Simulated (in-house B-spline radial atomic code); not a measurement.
# Hg⁵⁺: a fraction of an electron removed from 5d, part 2 of 2

How does the ωB97X energy of Hg⁵⁺ change when part of an electron is removed from 5d?

Calculated with an in-house B-spline radial atomic code; scalar-relativistic (X2C) ωB97X, spin-polarised. How does the ωB97X energy of Hg⁵⁺ change when part of an electron is removed from 5d?

### 8 0.56 electron removed from 5d

Input settings:

```ini
Z = 80
electrons = 74.44
configuration = [Xe] 4f14 5d6.44
hamiltonian = x2c
method = wb97x
spin_polarised = True
nucleus = fermi
rms_radius = 5.4648
mass_number = 202
atomic_mass = 201.970643604
speed_of_light = 137.035999084
```

Results of the run:

```text
status: converged
iterations: 10
energy [hartree]: {"total": -19618.8699732, "kinetic": 22645.5287378, "nuclear": -49307.9612511, "coulomb": 7420.1217356, "exact_exchange": -68.6798607328, "xc": -307.879334816}
orbitals [hartree, bohr; first row names the columns]:
  - ["name", "occ", "eps", "<r>"]
  - ["1s up", 1.0, -3051.95, 0.015737]
  - ["1s down", 1.0, -3051.9503, 0.015737]
  - ["2s up", 1.0, -544.29274, 0.069049]
  - ["2s down", 1.0, -544.27678, 0.069048]
  - ["2p up", 3.0, -471.97853, 0.062636]
  - ["2p down", 3.0, -471.96469, 0.062635]
  - ["3s up", 1.0, -131.93748, 0.18006]
  - ["3s down", 1.0, -131.93143, 0.18006]
  - ["3p up", 3.0, -110.87238, 0.18122]
  - ["3p down", 3.0, -110.86547, 0.18122]
  - ["3d up", 5.0, -87.693045, 0.16497]
  - ["3d down", 5.0, -87.680162, 0.16498]
  - ["4s up", 1.0, -31.61748, 0.39915]
  - ["4s down", 1.0, -31.602854, 0.39924]
  - ["4p up", 3.0, -24.647447, 0.42416]
  - ["4p down", 3.0, -24.634342, 0.42422]
  - ["4d up", 5.0, -16.096481, 0.44869]
  - ["4d down", 5.0, -16.079725, 0.44868]
  - ["5s up", 1.0, -7.4965131, 0.8982]
  - ["5s down", 1.0, -7.3820201, 0.89342]
  - ["5p up", 3.0, -5.5664311, 1.0152]
  - ["5p down", 3.0, -5.4144517, 1.0115]
  - ["4f up", 7.0, -6.7209709, 0.48148]
  - ["4f down", 7.0, -6.7019681, 0.47973]
  - ["5d up", 5.0, -3.2374943, 1.2675]
  - ["5d down", 1.44, -2.8612588, 1.2902]
sum_r [bohr^k]: {"-1": 640.8665, "1": 34.26847, "2": 29.03631}
energy_minus_base [hartree]: 1.52321157
```

Wall time 1.3 s (1 thread, shared host).

### 9 0.69 electron removed from 5d

Changes to the settings of step 8:

```diff
@@ -1,4 +1,4 @@
 Z = 80
-electrons = 74.44
-configuration = [Xe] 4f14 5d6.44
+electrons = 74.31
+configuration = [Xe] 4f14 5d6.31
 hamiltonian = x2c
```

Results of the run:

```text
status: converged
iterations: 10
energy [hartree]: {"total": -19618.4937039, "kinetic": 22645.1704631, "nuclear": -49300.6125521, "coulomb": 7413.43444381, "exact_exchange": -68.661160736, "xc": -307.824898016}
orbitals [hartree, bohr; first row names the columns]:
  - ["name", "occ", "eps", "<r>"]
  - ["1s up", 1.0, -3052.0422, 0.015737]
  - ["1s down", 1.0, -3052.0425, 0.015737]
  - ["2s up", 1.0, -544.38572, 0.069049]
  - ["2s down", 1.0, -544.36905, 0.069048]
  - ["2p up", 3.0, -472.07148, 0.062636]
  - ["2p down", 3.0, -472.05703, 0.062635]
  - ["3s up", 1.0, -132.02921, 0.18006]
  - ["3s down", 1.0, -132.02289, 0.18006]
  - ["3p up", 3.0, -110.96413, 0.18122]
  - ["3p down", 3.0, -110.95691, 0.18121]
  - ["3d up", 5.0, -87.785075, 0.16497]
  - ["3d down", 5.0, -87.771625, 0.16498]
  - ["4s up", 1.0, -31.708589, 0.39915]
  - ["4s down", 1.0, -31.693316, 0.39924]
  - ["4p up", 3.0, -24.738456, 0.42415]
  - ["4p down", 3.0, -24.724762, 0.42421]
  - ["4d up", 5.0, -16.187469, 0.44868]
  - ["4d down", 5.0, -16.169951, 0.44867]
  - ["5s up", 1.0, -7.5855105, 0.89776]
  - ["5s down", 1.0, -7.4659792, 0.89283]
  - ["5p up", 3.0, -5.6535062, 1.0141]
  - ["5p down", 3.0, -5.4951675, 1.0104]
  - ["4f up", 7.0, -6.8117549, 0.48142]
  - ["4f down", 7.0, -6.791881, 0.4796]
  - ["5d up", 5.0, -3.3186432, 1.2629]
  - ["5d down", 1.31, -2.9275616, 1.2859]
sum_r [bohr^k]: {"-1": 640.7747, "1": 34.06327, "2": 28.68083}
energy_minus_base [hartree]: 1.89948087
```

It took 1.3 s on 1 thread, shared host.

### 10 0.78 electron removed from 5d

Changes to the settings of step 9:

```diff
@@ -1,4 +1,4 @@
 Z = 80
-electrons = 74.31
-configuration = [Xe] 4f14 5d6.31
+electrons = 74.22
+configuration = [Xe] 4f14 5d6.22
 hamiltonian = x2c
```

Results of the run:

```text
status: converged
iterations: 10
energy [hartree]: {"total": -19618.2281496, "kinetic": 22644.9171875, "nuclear": -49295.4950071, "coulomb": 7408.78568418, "exact_exchange": -68.6489128869, "xc": -307.787101306}
orbitals [hartree, bohr; first row names the columns]:
  - ["name", "occ", "eps", "<r>"]
  - ["1s up", 1.0, -3052.1064, 0.015737]
  - ["1s down", 1.0, -3052.1067, 0.015737]
  - ["2s up", 1.0, -544.45046, 0.069049]
  - ["2s down", 1.0, -544.43331, 0.069048]
  - ["2p up", 3.0, -472.13621, 0.062636]
  - ["2p down", 3.0, -472.12133, 0.062635]
  - ["3s up", 1.0, -132.09307, 0.18006]
  - ["3s down", 1.0, -132.08657, 0.18006]
  - ["3p up", 3.0, -111.02801, 0.18122]
  - ["3p down", 3.0, -111.02058, 0.18121]
  - ["3d up", 5.0, -87.849152, 0.16497]
  - ["3d down", 5.0, -87.835306, 0.16498]
  - ["4s up", 1.0, -31.772012, 0.39915]
  - ["4s down", 1.0, -31.756285, 0.39923]
  - ["4p up", 3.0, -24.801808, 0.42415]
  - ["4p down", 3.0, -24.787701, 0.42421]
  - ["4d up", 5.0, -16.250805, 0.44868]
  - ["4d down", 5.0, -16.232751, 0.44866]
  - ["5s up", 1.0, -7.6474162, 0.89745]
  - ["5s down", 1.0, -7.5243665, 0.89242]
  - ["5p up", 3.0, -5.7140594, 1.0134]
  - ["5p down", 3.0, -5.551294, 1.0095]
  - ["4f up", 7.0, -6.8749458, 0.48138]
  - ["4f down", 7.0, -6.8544597, 0.47951]
  - ["5d up", 5.0, -3.3750807, 1.2599]
  - ["5d down", 1.22, -2.9736755, 1.283]
sum_r [bohr^k]: {"-1": 640.7108, "1": 33.92204, "2": 28.43773}
energy_minus_base [hartree]: 2.16503519
```

Run time: 1.3 s. Hardware: 1 thread, shared host.

### 11 0.93 electron removed from 5d

Changes to the settings of step 10:

```diff
@@ -1,4 +1,4 @@
 Z = 80
-electrons = 74.22
-configuration = [Xe] 4f14 5d6.22
+electrons = 74.07
+configuration = [Xe] 4f14 5d6.07
 hamiltonian = x2c
```

Results of the run:

```text
status: converged
iterations: 10
energy [hartree]: {"total": -19617.7763117, "kinetic": 22644.4855101, "nuclear": -49286.9117274, "coulomb": 7401.00360823, "exact_exchange": -68.6297776191, "xc": -307.723924988}
orbitals [hartree, bohr; first row names the columns]:
  - ["name", "occ", "eps", "<r>"]
  - ["1s up", 1.0, -3052.2141, 0.015737]
  - ["1s down", 1.0, -3052.2145, 0.015737]
  - ["2s up", 1.0, -544.55906, 0.069049]
  - ["2s down", 1.0, -544.54108, 0.069048]
  - ["2p up", 3.0, -472.24479, 0.062636]
  - ["2p down", 3.0, -472.22919, 0.062635]
  - ["3s up", 1.0, -132.20017, 0.18006]
  - ["3s down", 1.0, -132.19334, 0.18006]
  - ["3p up", 3.0, -111.13512, 0.18122]
  - ["3p down", 3.0, -111.12733, 0.18121]
  - ["3d up", 5.0, -87.956605, 0.16497]
  - ["3d down", 5.0, -87.942091, 0.16497]
  - ["4s up", 1.0, -31.878344, 0.39914]
  - ["4s down", 1.0, -31.861851, 0.39923]
  - ["4p up", 3.0, -24.908017, 0.42414]
  - ["4p down", 3.0, -24.89321, 0.42421]
  - ["4d up", 5.0, -16.356986, 0.44866]
  - ["4d down", 5.0, -16.338023, 0.44864]
  - ["5s up", 1.0, -7.7511162, 0.89693]
  - ["5s down", 1.0, -7.6221511, 0.89173]
  - ["5p up", 3.0, -5.8154663, 1.0121]
  - ["5p down", 3.0, -5.6452824, 1.0082]
  - ["4f up", 7.0, -6.9808765, 0.48131]
  - ["4f down", 7.0, -6.959353, 0.47936]
  - ["5d up", 5.0, -3.4696053, 1.2548]
  - ["5d down", 1.07, -3.0509059, 1.2781]
sum_r [bohr^k]: {"-1": 640.6036, "1": 33.68813, "2": 28.03789}
energy_minus_base [hartree]: 2.61687313
```

Wall time 1.3 s (1 thread, shared host).

### 12 1 electron removed from 5d

Changes to the settings of step 11:

```diff
@@ -1,4 +1,4 @@
 Z = 80
-electrons = 74.07
-configuration = [Xe] 4f14 5d6.07
+electrons = 74.0
+configuration = [Xe] 4f14 5d6
 hamiltonian = x2c
```

Results of the run:

```text
status: converged
iterations: 10
energy [hartree]: {"total": -19617.561482, "kinetic": 22644.2799653, "nuclear": -49282.8832365, "coulomb": 7397.35755775, "exact_exchange": -68.6213972824, "xc": -307.694371271}
orbitals [hartree, bohr; first row names the columns]:
  - ["name", "occ", "eps", "<r>"]
  - ["1s up", 1.0, -3052.2647, 0.015737]
  - ["1s down", 1.0, -3052.265, 0.015737]
  - ["2s up", 1.0, -544.61004, 0.069049]
  - ["2s down", 1.0, -544.59166, 0.069048]
  - ["2p up", 3.0, -472.29575, 0.062636]
  - ["2p down", 3.0, -472.27981, 0.062635]
  - ["3s up", 1.0, -132.25042, 0.18006]
  - ["3s down", 1.0, -132.24345, 0.18005]
  - ["3p up", 3.0, -111.18538, 0.18122]
  - ["3p down", 3.0, -111.17742, 0.18121]
  - ["3d up", 5.0, -88.007029, 0.16497]
  - ["3d down", 5.0, -87.9922, 0.16497]
  - ["4s up", 1.0, -31.92823, 0.39914]
  - ["4s down", 1.0, -31.911375, 0.39923]
  - ["4p up", 3.0, -24.957846, 0.42414]
  - ["4p down", 3.0, -24.942707, 0.4242]
  - ["4d up", 5.0, -16.4068, 0.44866]
  - ["4d down", 5.0, -16.387407, 0.44864]
  - ["5s up", 1.0, -7.7997312, 0.89668]
  - ["5s down", 1.0, -7.6679849, 0.89141]
  - ["5p up", 3.0, -5.8629946, 1.0115]
  - ["5p down", 3.0, -5.6893324, 1.0075]
  - ["4f up", 7.0, -7.0305708, 0.48127]
  - ["4f down", 7.0, -7.0085559, 0.47929]
  - ["5d up", 5.0, -3.5139124, 1.2525]
  - ["5d down", 1.0, -3.0871021, 1.2758]
sum_r [bohr^k]: {"-1": 640.5532, "1": 33.5796, "2": 27.85352}
energy_minus_base [hartree]: 2.8317028
```

Wall time 1.3 s (1 thread, shared host).

### 13 The energy along the path

The summary covers parts 1 to 2.

| fraction | energy change (eV) | less the straight line (eV) | level 5d down (eV) | sum of <r²> (bohr²) |
| --- | --- | --- | --- | --- |
| 0 | 0.0000 | 0.0000 | -70.205 | 30.630 |
| 0.08 | 5.6596 | -0.5048 | -71.286 | 30.396 |
| 0.2 | 14.3116 | -1.0993 | -72.916 | 30.049 |
| 0.29 | 20.9293 | -1.4165 | -74.144 | 29.792 |
| 0.46 | 33.7319 | -1.7132 | -76.478 | 29.313 |
| 0.5 | 36.8021 | -1.7252 | -77.029 | 29.202 |
| 0.56 | 41.4487 | -1.7019 | -77.859 | 29.036 |
| 0.69 | 51.6875 | -1.4801 | -79.663 | 28.681 |
| 0.78 | 58.9136 | -1.1889 | -80.918 | 28.438 |
| 0.93 | 71.2087 | -0.4520 | -83.019 | 28.038 |
| 1 | 77.0546 | 0.0000 | -84.004 | 27.854 |

What this shows: From fraction 0 to 1 the energy changes by 77.055 eV. It sags under the straight line by up to 1.73 eV (at 0.5); exact theory is straight between whole electron numbers, so this convex bend is an error (delocalisation) that favours fractional charges. Slater's transition state, the slope from the orbital energy at fraction 0.5 (Janak's theorem), gives 77.029 eV for the whole step. The tabulated ionisation energy is 76.6 ± 0.5 eV (measured; NIST Atomic Spectra Database), so the whole step is off by +0.45 eV, and minus the highest level at fraction 0 (70.205 eV) by -6.40 eV. Spin-orbit coupling is left out. Open shells are averaged (over orientations, and over spins where the run is restricted), while tables refer to the lowest levels. Here exact exchange is taken at spherical fractional occupations, which leaves self-interaction in open p, d and f shells; that spoils the energies somewhat, at whole numbers too.
